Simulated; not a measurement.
# AlH₇NPSi: one molecule under many settings, part 2 of 2

Gaussian basis; the settings change from run to run. The steps go on from the part before.

## Step 7: B3LYP5/def2-TZVP

Set apart from the defaults: unrestricted orbitals, density fitting with cc-pVTZ-jkfit.

The input, in.yaml:

```yaml
crystal:
  periodic: [false, false, false]
  atoms:
    - {symbol: Al, position_ang: [1.052829, 2.340627, 0.175188]}
    - {symbol: N, position_ang: [0.480331, 0.692193, 0.556473]}
    - {symbol: P, position_ang: [0.864539, -0.709215, -0.357068]}
    - {symbol: Si, position_ang: [-1.163752, -1.676514, -0.564175]}
    - {symbol: H, position_ang: [2.006957, 2.529630, -1.066884]}
    - {symbol: H, position_ang: [0.542764, 3.494717, 1.130390]}
    - {symbol: H, position_ang: [-0.136660, 0.553333, 1.346591]}
    - {symbol: H, position_ang: [1.289711, -1.614912, 0.661129]}
    - {symbol: H, position_ang: [-1.920062, -1.640465, 0.721208]}
    - {symbol: H, position_ang: [-1.951171, -0.935771, -1.585175]}
    - {symbol: H, position_ang: [-0.999887, -3.090723, -0.997075]}
basis:
  gaussian: {orbitals: def2-TZVP, fitting: {mean_field: cc-pVTZ-jkfit}}
magnetization: {spin_polarized: true, initial_magnetization: 0}
hamiltonian: {xc: {name: B3LYP5}}
```

Started as:

```sh
$ dft run in.yaml --threads 4 --pin off --events-out ev --progress --plain --max-ram 10444MiB
```

Output, cut to the lines that bear on the results:

```text
Functional definition: B3LYP5
  name "B3LYP5"
  cite "Stephens, Devlin, Chabalowski & Frisch, J. Phys. Chem. 98, 11623 (1994) doi:10.1021/j100096a001"
  cite "Becke, Phys. Rev. A 38, 3098 (1988) doi:10.1103/PhysRevA.38.3098"
  cite "Lee, Yang & Parr, Phys. Rev. B 37, 785 (1988) doi:10.1103/PhysRevB.37.785"
  cite "Vosko, Wilk & Nusair, Can. J. Phys. 58, 1200 (1980) doi:10.1139/p80-159"
[...]
652 factors; integrals over basis functions are off by at most 5.0e-1 eV
[...]
mean field -25365.51113004 eV, -932.1653406681 hartree, gradient 2.3e-5 eV, S^2 0.000000; 0 other end points of the search recorded, 0 dependent functions left out
reference -25365.51145273 eV, -932.1653525265 hartree; 28, 28 occupied and 156, 156 virtual orbitals, 652 factors
Total energy: -25365.51145273 eV, -932.1653525265 hartree
```

It took 2.9 s on 4 threads of Arm Neoverse V1, shared host; peak memory 0.41 GiB.

⟨S²⟩ 0.000.

## Step 8: revPBE0/def2-TZVPP

Set apart from the defaults: coordinates scaled by 0.92, finite nuclei, the search for lower states set to full.

The input, in.yaml:

```yaml
crystal:
  periodic: [false, false, false]
  atoms:
    - {symbol: Al, position_ang: [0.968603, 2.153376, 0.161173]}
    - {symbol: N, position_ang: [0.441904, 0.636817, 0.511955]}
    - {symbol: P, position_ang: [0.795376, -0.652478, -0.328503]}
    - {symbol: Si, position_ang: [-1.070652, -1.542393, -0.519041]}
    - {symbol: H, position_ang: [1.846400, 2.327259, -0.981533]}
    - {symbol: H, position_ang: [0.499343, 3.215139, 1.039958]}
    - {symbol: H, position_ang: [-0.125727, 0.509066, 1.238864]}
    - {symbol: H, position_ang: [1.186535, -1.485719, 0.608238]}
    - {symbol: H, position_ang: [-1.766457, -1.509228, 0.663511]}
    - {symbol: H, position_ang: [-1.795077, -0.860909, -1.458361]}
    - {symbol: H, position_ang: [-0.919896, -2.843465, -0.917309]}
basis:
  gaussian: {orbitals: def2-TZVPP, nuclear_model: gaussian}
hamiltonian: {xc: {name: revPBE0}}
scf: {lower_state_search: full}
output: {forces: true}
```

The command is unchanged.

Output, cut to the lines that bear on the results:

```text
Functional definition: revPBE0
  name "revPBE0"
  cite "Zhang & Yang, Phys. Rev. Lett. 80, 890 (1998) doi:10.1103/PhysRevLett.80.890"
  cite "Adamo & Barone, J. Chem. Phys. 110, 6158 (1999) doi:10.1063/1.478522"
  cite "Perdew, Burke & Ernzerhof, Phys. Rev. Lett. 77, 3865 (1996) doi:10.1103/PhysRevLett.77.3865"
[...]
1459 factors; their error is unknown
[...]
mean field -25362.07536816 eV, -932.0390787478 hartree, gradient 1.6e-5 eV, S^2 0.000000; 0 other end points of the search recorded, 0 dependent functions left out
[...]
reference -25362.07541761 eV, -932.0390805651 hartree; 28, 28 occupied and 227, 227 virtual orbitals, 1459 factors
Total energy: -25362.07541761 eV, -932.0390805651 hartree
Atom 0 at     0.968603     2.153376     0.161173 Å, force     0.937068     2.773210    -0.562167 eV/Å
Atom 1 at     0.441904     0.636817     0.511955 Å, force     0.199005     0.697485     0.191781 eV/Å
Atom 2 at     0.795376    -0.652478    -0.328503 Å, force     2.939227    -1.367147    -4.365980 eV/Å
Atom 3 at    -1.070652    -1.542393    -0.519041 Å, force    -0.258692    -0.354849    -0.201357 eV/Å
Atom 4 at     1.846400     2.327259    -0.981533 Å, force     1.417368     0.331408    -1.833306 eV/Å
Atom 5 at     0.499343     3.215139     1.039958 Å, force    -0.736187     1.730608     1.385568 eV/Å
Atom 6 at    -0.125727     0.509066     1.238864 Å, force    -2.870808    -0.518578     3.702801 eV/Å
Atom 7 at     1.186535    -1.485719     0.608238 Å, force     1.127541    -2.065802     2.022113 eV/Å
Atom 8 at    -1.766457    -1.509228     0.663511 Å, force    -1.450311     0.076384     2.436963 eV/Å
Atom 9 at    -1.795077    -0.860909    -1.458361 Å, force    -1.571448     1.414332    -1.948566 eV/Å
Atom 10 at    -0.919896    -2.843465    -0.917309 Å, force     0.267237    -2.717050    -0.827850 eV/Å
Dipole moment:    -0.129675     0.012669     0.294771 e Å
```

It took 4.5 s on 4 threads of Arm Neoverse V1, shared host; peak memory 0.78 GiB.

Largest force 5.438 eV/Å, dipole 1.55 D.

## Step 9: B2PLYP/cc-pVTZ-DK

This run has atoms shaken by 0.08 Å.

The input, in.yaml:

```yaml
crystal:
  periodic: [false, false, false]
  atoms:
    - {symbol: Al, position_ang: [1.112785, 2.312587, 0.282418]}
    - {symbol: N, position_ang: [0.579954, 0.546661, 0.664611]}
    - {symbol: P, position_ang: [0.826509, -0.703575, -0.373511]}
    - {symbol: Si, position_ang: [-1.173255, -1.641954, -0.520412]}
    - {symbol: H, position_ang: [1.974151, 2.481703, -1.128193]}
    - {symbol: H, position_ang: [0.570107, 3.609637, 1.230575]}
    - {symbol: H, position_ang: [-0.104633, 0.580451, 1.413307]}
    - {symbol: H, position_ang: [1.306852, -1.618093, 0.679842]}
    - {symbol: H, position_ang: [-2.090818, -1.649210, 0.802125]}
    - {symbol: H, position_ang: [-1.930937, -0.933808, -1.558930]}
    - {symbol: H, position_ang: [-1.117644, -3.034217, -1.034563]}
basis:
  gaussian: {orbitals: cc-pVTZ-DK}
hamiltonian: {xc: {name: B2PLYP}}
```

Same command.

Output, cut to the lines that bear on the results:

```text
Functional definition: B2PLYP
  name "B2PLYP"
  cite "Grimme, J. Chem. Phys. 124, 034108 (2006) doi:10.1063/1.2148954"
  cite "Becke, Phys. Rev. A 38, 3098 (1988) doi:10.1103/PhysRevA.38.3098"
  cite "Lee, Yang & Parr, Phys. Rev. B 37, 785 (1988) doi:10.1103/PhysRevB.37.785"
[...]
1326 factors; integrals over basis functions are off by at most 7.9e-4 eV
[...]
mean field -25403.83298662 eV, -933.5736429219 hartree, gradient 4.8e-6 eV, S^2 0.000000; 0 other end points of the search recorded, 0 dependent functions left out
16 core orbitals not correlated: weight in the atoms' cores, before any rotation towards them, 1.000 or more for the frozen orbitals, at most 0.000 for the correlated occupied ones
reference -25403.83319738 eV, -933.5736506671 hartree; 12, 12 occupied and 202, 202 virtual orbitals, 1326 factors
second order -19.46124105 eV of doubles, -0.00000000 eV of singles
Total energy: -25409.08773246 eV, -933.7667512698 hartree
Relativity: scalar
```

Wall time 4.8 s (4 threads of Arm Neoverse V1, shared host); peak memory 0.55 GiB.

## Step 10: B3LYP/6-31++G**

Set apart from the defaults: atoms shaken by 0.03 Å, relativity set to scalar.

The input, in.yaml:

```yaml
crystal:
  periodic: [false, false, false]
  atoms:
    - {symbol: Al, position_ang: [1.088883, 2.350437, 0.176821]}
    - {symbol: N, position_ang: [0.435405, 0.653390, 0.553633]}
    - {symbol: P, position_ang: [0.858223, -0.755765, -0.335359]}
    - {symbol: Si, position_ang: [-1.145834, -1.677619, -0.534216]}
    - {symbol: H, position_ang: [1.997516, 2.505918, -1.071510]}
    - {symbol: H, position_ang: [0.504659, 3.509859, 1.135779]}
    - {symbol: H, position_ang: [-0.127088, 0.558342, 1.404503]}
    - {symbol: H, position_ang: [1.280776, -1.563182, 0.637192]}
    - {symbol: H, position_ang: [-1.933102, -1.661348, 0.701353]}
    - {symbol: H, position_ang: [-2.001921, -0.948575, -1.658366]}
    - {symbol: H, position_ang: [-1.050501, -3.084771, -0.996430]}
basis:
  gaussian: {orbitals: "6-31++G**"}
hamiltonian: {xc: {name: B3LYP}, pseudopotentials: {relativity: scalar}}
output: {forces: true}
```

The command is unchanged.

Output, cut to the lines that bear on the results:

```text
Functional definition: B3LYP
  name "B3LYP"
  cite "Stephens, Devlin, Chabalowski & Frisch, J. Phys. Chem. 98, 11623 (1994) doi:10.1021/j100096a001"
  cite "Becke, Phys. Rev. A 38, 3098 (1988) doi:10.1103/PhysRevA.38.3098"
  cite "Lee, Yang & Parr, Phys. Rev. B 37, 785 (1988) doi:10.1103/PhysRevB.37.785"
  cite "Vosko, Wilk & Nusair, Can. J. Phys. 58, 1200 (1980) doi:10.1139/p80-159"
[...]
1139 factors; integrals over basis functions are off by at most 1.5e-3 eV
[...]
mean field -25414.34752327 eV, -933.9600450166 hartree, gradient 2.3e-5 eV, S^2 0.000000; 0 other end points of the search recorded, 0 dependent functions left out
[...]
reference -25414.34791893 eV, -933.9600595570 hartree; 28, 28 occupied and 102, 102 virtual orbitals, 1139 factors
Total energy: -25414.34791893 eV, -933.9600595570 hartree
Relativity: scalar
[...]
Atom 1 at     0.435405     0.653390     0.553633 Å, force     0.350216     1.562319     0.373009 eV/Å
Atom 2 at     0.858223    -0.755765    -0.335359 Å, force    -0.161683     1.353386    -1.849026 eV/Å
Atom 3 at    -1.145834    -1.677619    -0.534216 Å, force    -1.451968     0.078312    -1.684237 eV/Å
Atom 4 at     1.997516     2.505918    -1.071510 Å, force     0.240981     0.073802    -0.212955 eV/Å
Atom 5 at     0.504659     3.509859     1.135779 Å, force     0.254415    -0.279093    -0.244127 eV/Å
Atom 6 at    -0.127088     0.558342     1.404503 Å, force     0.113865    -0.100696    -0.310995 eV/Å
Atom 7 at     1.280776    -1.563182     0.637192 Å, force     0.770868    -1.540852     1.743766 eV/Å
Atom 8 at    -1.933102    -1.661348     0.701353 Å, force    -0.193743     0.082594     0.431447 eV/Å
Atom 9 at    -2.001921    -0.948575    -1.658366 Å, force     0.861470    -0.513555     1.085916 eV/Å
Atom 10 at    -1.050501    -3.084771    -0.996430 Å, force     0.120176    -0.123220     0.040588 eV/Å
Dipole moment:     0.047022     0.041405     0.297915 e Å
```

Wall time 2.4 s (4 threads of Arm Neoverse V1, shared host); peak memory 0.28 GiB.

Largest force 2.451 eV/Å, dipole 1.46 D.

## Step 11: The runs in one table

```
             level  charge  multiplicity              geometry  functions  energy (eV)   time
     SPW92/cc-pVTZ       0             1                shaken        230   -25259.241   14 s
   B3LYP5/def2-SVP       0             1               relaxed        103   -25355.143    1 s
CCSD(T)/def2-TZVPD       0             1  shaken, point charge        229   -25327.842   53 s
  CCSD/def2-mTZVPP       0             1               relaxed        135   -25326.038   14 s
 wB97/ANO-RCC-VTZP       0             1                shaken        230   -25419.569   13 s
  B3LYP5/def2-TZVP       0             1               relaxed        184   -25365.511  2.9 s
revPBE0/def2-TZVPP       0             1                scaled        255   -25362.075  4.5 s
 B2PLYP/cc-pVTZ-DK       0             1                shaken        230   -25409.088  4.8 s
   B3LYP/6-31++G**       0             1                shaken        130   -25414.348  2.4 s
```

## Step 12: Summary of results

This closing draws on all 2 parts.

| quantity | value |
| --- | --- |
| runs | 9 |
| quickest | B3LYP5/def2-SVP, 1 s |
| slowest | CCSD(T)/def2-TZVPD, 53 s |
| spread of total energies, same state and geometry | 39.5 eV |

What this shows: CCSD(T)/def2-TZVPD took 53 times as long as B3LYP5/def2-SVP. The jobs differ in tasks and options as well as level. The totals spread over 39 eV; they can't be compared across methods or bases. At the PBE0-D4/def2-TZVP geometry and in the same state, the sound runs without point charges leave forces up to 0.71 eV/Å (B3LYP5/def2-SVP), against 8.9 eV/Å where the atoms were moved.
